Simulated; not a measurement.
# Molecular dynamics of Hf4V8H15

The input (input.yaml):

```yaml
accuracy: low
crystal:
  lattice:
    - [5.388546, 0.0, 0.0]
    - [0.0, 5.388546, 0.0]
    - [0.0, 0.0, 7.802992]
  atoms:
    - { symbol: Hf, position: [0.5, 0.0, 0.25] }
    - { symbol: Hf, position: [0.0, 0.0, 0.5] }
    - { symbol: V, position: [0.0, 0.25, 0.125] }
    - { symbol: V, position: [0.0, 0.75, 0.125] }
    - { symbol: V, position: [0.25, 0.5, 0.375] }
    - { symbol: V, position: [0.75, 0.5, 0.375] }
    - { symbol: H, position: [0.3188204, 0.8181317, 0.4385323] }
    - { symbol: H, position: [0.3181317, 0.1811796, 0.0614676] }
    - { symbol: H, position: [0.3188204, 0.3181317, 0.8114676] }
    - { symbol: H, position: [0.1818683, 0.3188204, 0.5614676] }
    - { symbol: H, position: [0.3181317, 0.6811796, 0.1885324] }
    - { symbol: H, position: [0.1811796, 0.6818683, 0.9385323] }
    - { symbol: H, position: [0.1811796, 0.1818683, 0.3114676] }
    - { symbol: Hf, position: [0.0, 0.5, 0.75] }
    - { symbol: Hf, position: [0.5, 0.5, 0.0] }
    - { symbol: V, position: [0.5, 0.75, 0.625] }
    - { symbol: V, position: [0.5, 0.25, 0.625] }
    - { symbol: V, position: [0.75, 0.0, 0.875] }
    - { symbol: V, position: [0.25, 0.0, 0.875] }
    - { symbol: H, position: [0.8188204, 0.3181317, 0.9385323] }
    - { symbol: H, position: [0.8181317, 0.6811796, 0.5614676] }
    - { symbol: H, position: [0.8188204, 0.8181317, 0.3114676] }
    - { symbol: H, position: [0.6818683, 0.8188204, 0.0614677] }
    - { symbol: H, position: [0.8181317, 0.1811796, 0.6885323] }
    - { symbol: H, position: [0.6811796, 0.1818683, 0.4385323] }
    - { symbol: H, position: [0.6818683, 0.3188204, 0.1885323] }
    - { symbol: H, position: [0.6811796, 0.6818683, 0.8114676] }
basis:
  ecutwfc: 420.0
kpoints:
  mp_grid: { grid: [2, 2, 1] }
hamiltonian:
  xc: pbesol
scf:
  occupations: { method: fermi_dirac, width: 0.05 }
  lower_state_search: "off"
  max_iter: 79
md:
  timestep: 0.5
  n_steps: 150
  ensemble: nvt_langevin
  temperature: 2400.0
  initial_velocities: maxwell_boltzmann
  seed: 935616
  friction: 1.0
```

Command:

```bash
$ dft run input.yaml --threads 1 --pin off --max-ram 3072MiB --backend cpu --events-out ev --progress --plain --runs-dir out
```

It starts from an unrelaxed structure (largest force component 0.41 eV/Å).

Output, in part (step lines):

```
md step     0: t =     0.00 fs  T =  2311.1 K  F+E_penalty+E_count = -85719.85664727 eV  E_kin = 8.065824 eV  (9 SCF iters)
md step     1: t =     0.50 fs  T =  2325.7 K  F+E_penalty+E_count = -85719.81085398 eV  E_kin = 8.116798 eV  (8 SCF iters)
md step     2: t =     1.00 fs  T =  2298.3 K  F+E_penalty+E_count = -85719.67168979 eV  E_kin = 8.021110 eV  (7 SCF iters)
md step     3: t =     1.50 fs  T =  2361.8 K  F+E_penalty+E_count = -85719.47170903 eV  E_kin = 8.242897 eV  (7 SCF iters)
md step     4: t =     2.00 fs  T =  2900.8 K  F+E_penalty+E_count = -85719.26269050 eV  E_kin = 10.123959 eV  (7 SCF iters)
md step     5: t =     2.50 fs  T =  2812.9 K  F+E_penalty+E_count = -85718.94233819 eV  E_kin = 9.816956 eV  (7 SCF iters)
md step     6: t =     3.00 fs  T =  2411.8 K  F+E_penalty+E_count = -85718.47877662 eV  E_kin = 8.417063 eV  (8 SCF iters)
md step     7: t =     3.50 fs  T =  1559.1 K  F+E_penalty+E_count = -85718.09984690 eV  E_kin = 5.441434 eV  (8 SCF iters)
[... lines left out ...]
md step   150: t =    75.00 fs  T =  2569.0 K  F+E_penalty+E_count = -85714.49641362 eV  E_kin = 8.965985 eV  (8 SCF iters)
```

The steps, from the saved trajectory:

| time (fs) | T (K) | potential energy less start (eV) |
| --- | --- | --- |
| 0.0 | 2311 | 0.000 |
| 2.5 | 2813 | 0.914 |
| 5.0 | 2708 | 2.219 |
| 7.5 | 1988 | 2.994 |
| 10.0 | 2873 | 3.301 |
| 12.5 | 2150 | 3.218 |
| 15.0 | 2635 | 3.403 |
| 17.5 | 2335 | 3.851 |
| 20.0 | 2800 | 4.253 |
| 22.5 | 1864 | 3.331 |
| 25.0 | 2050 | 4.235 |
| 27.5 | 2984 | 4.834 |
| 30.0 | 2500 | 5.220 |
| 32.5 | 2715 | 5.113 |
| 35.0 | 2312 | 4.836 |
| 37.5 | 2320 | 4.829 |
| 40.0 | 3008 | 4.874 |
| 42.5 | 1701 | 5.168 |
| 45.0 | 2658 | 4.225 |
| 47.5 | 2340 | 4.154 |
| 50.0 | 2191 | 4.975 |
| 52.5 | 2820 | 4.287 |
| 55.0 | 2690 | 4.952 |
| 57.5 | 2385 | 4.568 |
| 60.0 | 2541 | 4.548 |
| 62.5 | 2538 | 4.054 |
| 65.0 | 2004 | 4.044 |
| 67.5 | 3372 | 5.071 |
| 70.0 | 2017 | 4.649 |
| 72.5 | 2785 | 4.799 |
| 75.0 | 2569 | 5.360 |

The run went to its last step. A run of 0.075 ps of so small a system gives no equilibrium averages. The friction is so strong that the motion is overdamped, so the time scale means little. Limits of this set-up: coarse k mesh, odd electron count without spin, magnetic elements without spin, low accuracy level.

Mean squared displacements from the first frame to the last, about the centre of mass: Hf 0.01 Å², V 0.01 Å², H 0.44 Å².

Last frame:

```xyz
27
Lattice="5.3885 0.0000 0.0000 0.0000 5.3885 0.0000 0.0000 0.0000 7.8030" Properties=species:S:1:pos:R:3
Hf 2.665 -0.021 1.943
Hf -0.031 0.107 3.831
V -0.063 1.380 1.009
V 0.014 4.007 0.877
V 1.320 2.798 2.938
V 4.136 2.637 2.828
H 0.820 3.594 4.332
H 1.613 1.216 0.557
H 1.681 1.784 6.253
H 0.774 1.756 3.908
H 1.538 3.747 1.213
H 0.913 3.876 7.282
H 0.969 0.417 2.048
Hf -0.014 2.672 5.882
Hf 2.675 2.674 -0.082
V 2.653 4.008 4.890
V 2.670 1.347 4.928
V 4.173 -0.094 6.767
V 1.299 0.036 6.863
H 3.776 0.920 7.810
H 4.410 3.829 4.795
H 4.208 4.569 2.642
H 3.640 4.450 0.350
H 4.806 0.316 5.566
H 3.705 1.020 3.796
H 2.812 1.971 1.794
H 3.535 3.666 6.401
```

Time of the run: 14 min on 1 thread of Intel(R) Xeon(R) Platinum 8488C (Sapphire Rapids), with other jobs on the host, peak memory 0.79 GiB.
